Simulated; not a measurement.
# Ionisation of Rb: one atom, several choices of relativity

How much does the choice of relativity matter for taking an electron from Rb? Both Rb ([Kr] 5s1) and Rb⁺ ([Kr]) are run for each choice.

Program: a radial shooting solver on a logarithmic mesh, Libxc functionals. Level of theory: Kohn-Sham, PBE, spin-unpolarised, spherical densities. These are calculated values, not measurements, unless marked.

2 further runs of the same task are left out: 2 set aside as unsound or not needed.

### Step 1. What is computed

```
element       : rubidium (Z = 37)
charge        : 0
electrons     : 37
configuration : [Kr] 5s1
ion           : Rb⁺, [Kr]
choices       : non-relativistic; scalar-relativistic; Dirac, 2j+1 shares; scalar-relativistic, finite nucleus; Dirac, 2j+1 shares, finite nucleus; Dirac, c × 0.85; Dirac, c × 100; Dirac, c × 10
```

Outer shells as boxes (Hund's rule):

Rb
```
[Kr] core
5s [↑ ]
```

Rb⁺
```
[Ar] core
3d [↑↓][↑↓][↑↓][↑↓][↑↓]
4s [↑↓]
4p [↑↓][↑↓][↑↓]
```

### Step 2. non-relativistic: Rb

The run's settings:

```text
Z 37
configuration [Kr] 5s1
relativity non-relativistic
functional pbe,pbe
spin unpolarised
nucleus point
```

### Step 3. non-relativistic: Rb⁺

The run's settings:

```text
Z 37
configuration [Kr]
relativity non-relativistic
functional pbe,pbe
spin unpolarised
nucleus point
```

### Step 4. scalar-relativistic: Rb

The run's settings:

```text
Z 37
configuration [Kr] 5s1
relativity scalar-relativistic
functional pbe,pbe
spin unpolarised
nucleus point
c 137.035999084
```

### Step 5. scalar-relativistic: Rb⁺

The run's settings:

```text
Z 37
configuration [Kr]
relativity scalar-relativistic
functional pbe,pbe
spin unpolarised
nucleus point
c 137.035999084
```

### Step 6. Dirac, 2j+1 shares: Rb

The run's settings:

```text
Z 37
configuration [Kr] 5s1
relativity Dirac
functional pbe,pbe
spin unpolarised
j_filling average
nucleus point
c 137.035999084
```

### Step 7. Dirac, 2j+1 shares: Rb⁺

Settings, as their differences from step 6:

```diff
@@ -1,3 +1,3 @@
 Z 37
-configuration [Kr] 5s1
+configuration [Kr]
 relativity Dirac
```

### Step 8. scalar-relativistic, finite nucleus: Rb

The run's settings:

```text
Z 37
configuration [Kr] 5s1
relativity scalar-relativistic
functional pbe,pbe
spin unpolarised
nucleus finite rms 4.2036 fm
c 137.035999084
```

### Step 9. scalar-relativistic, finite nucleus: Rb⁺

Settings, as their differences from step 8:

```diff
@@ -1,3 +1,3 @@
 Z 37
-configuration [Kr] 5s1
+configuration [Kr]
 relativity scalar-relativistic
```

### Step 10. Dirac, 2j+1 shares, finite nucleus: Rb

The run's settings:

```text
Z 37
configuration [Kr] 5s1
relativity Dirac
functional pbe,pbe
spin unpolarised
j_filling average
nucleus finite rms 4.2036 fm
c 137.035999084
```

### Step 11. Dirac, 2j+1 shares, finite nucleus: Rb⁺

Settings, as their differences from step 10:

```diff
@@ -1,3 +1,3 @@
 Z 37
-configuration [Kr] 5s1
+configuration [Kr]
 relativity Dirac
```

### Step 12. Dirac, c × 0.85: Rb

The run's settings:

```text
Z 37
configuration [Kr] 5s1
relativity Dirac
functional pbe,pbe
spin unpolarised
j_filling average
nucleus point
c 116.4806
```

### Step 13. Dirac, c × 0.85: Rb⁺

Settings, as their differences from step 12:

```diff
@@ -1,3 +1,3 @@
 Z 37
-configuration [Kr] 5s1
+configuration [Kr]
 relativity Dirac
```

### Step 14. Dirac, c × 100: Rb

The run's settings:

```text
Z 37
configuration [Kr] 5s1
relativity Dirac
functional pbe,pbe
spin unpolarised
j_filling average
nucleus point
c 13703.59991
```

### Step 15. Dirac, c × 100: Rb⁺

Settings, as their differences from step 14:

```diff
@@ -1,3 +1,3 @@
 Z 37
-configuration [Kr] 5s1
+configuration [Kr]
 relativity Dirac
```

### Step 16. Dirac, c × 10: Rb

The run's settings:

```text
Z 37
configuration [Kr] 5s1
relativity Dirac
functional pbe,pbe
spin unpolarised
j_filling average
nucleus point
c 1370.35999
```

### Step 17. Dirac, c × 10: Rb⁺

Settings, as their differences from step 16:

```diff
@@ -1,3 +1,3 @@
 Z 37
-configuration [Kr] 5s1
+configuration [Kr]
 relativity Dirac
```

What does the calculation give? Wanted: for each run, relativity; E(Rb); Δ-SCF; −ε(HOMO); <r> HOMO; error.

**Answer**, as computed:

```
                         relativity  E(Rb) (hartree)  Δ-SCF (eV)  −ε(HOMO) (eV)  <r> HOMO (bohr)  error (eV)
                   non-relativistic      -2939.72031       4.084          2.200            5.331       -0.09
                scalar-relativistic      -2981.19647       4.154          2.232            5.246       -0.02
                 Dirac, 2j+1 shares      -2981.45270       4.153          2.231            5.247       -0.02
scalar-relativistic, finite nucleus      -2981.16903       4.153          2.231            5.246       -0.02
 Dirac, 2j+1 shares, finite nucleus      -2981.42522       4.153          2.231            5.247       -0.02
                    Dirac, c × 0.85      -2998.31739       4.182          2.245            5.213       +0.01
                     Dirac, c × 100      -2939.72434       4.084          2.200            5.331       -0.09
                      Dirac, c × 10      -2940.12305       4.085          2.200            5.330       -0.09
```

**Reading.** The NIST Atomic Spectra Database lists 4.177 eV (measured). The smallest miss is that of scalar-relativistic (-0.02 eV), the largest that of non-relativistic (-0.09 eV). Runs with a scaled speed of light are not ranked. The ionisation energies span 0.10 eV, the total energies of Rb 1595 eV (scaled speeds of light included): most of the change in the total cancels in the difference. From the non-relativistic level to Dirac, 2j+1 shares, finite nucleus the 1s level goes from -14742.9 to -15027.7 eV and the ionisation energy moves by +0.07 eV. Levels marked c × scale the speed of light and are no model of nature. Spin polarisation and multiplet splitting of open shells are left out at every level.

**Sources of the measured values.**

From NIST Atomic Spectra Database: ionisation energy of Rb 4.17713 eV.

Time and hardware: 16 timed runs behind this took 0.07 to 0.11 s of wall time each (median 0.1 s), on one thread (processor not recorded).
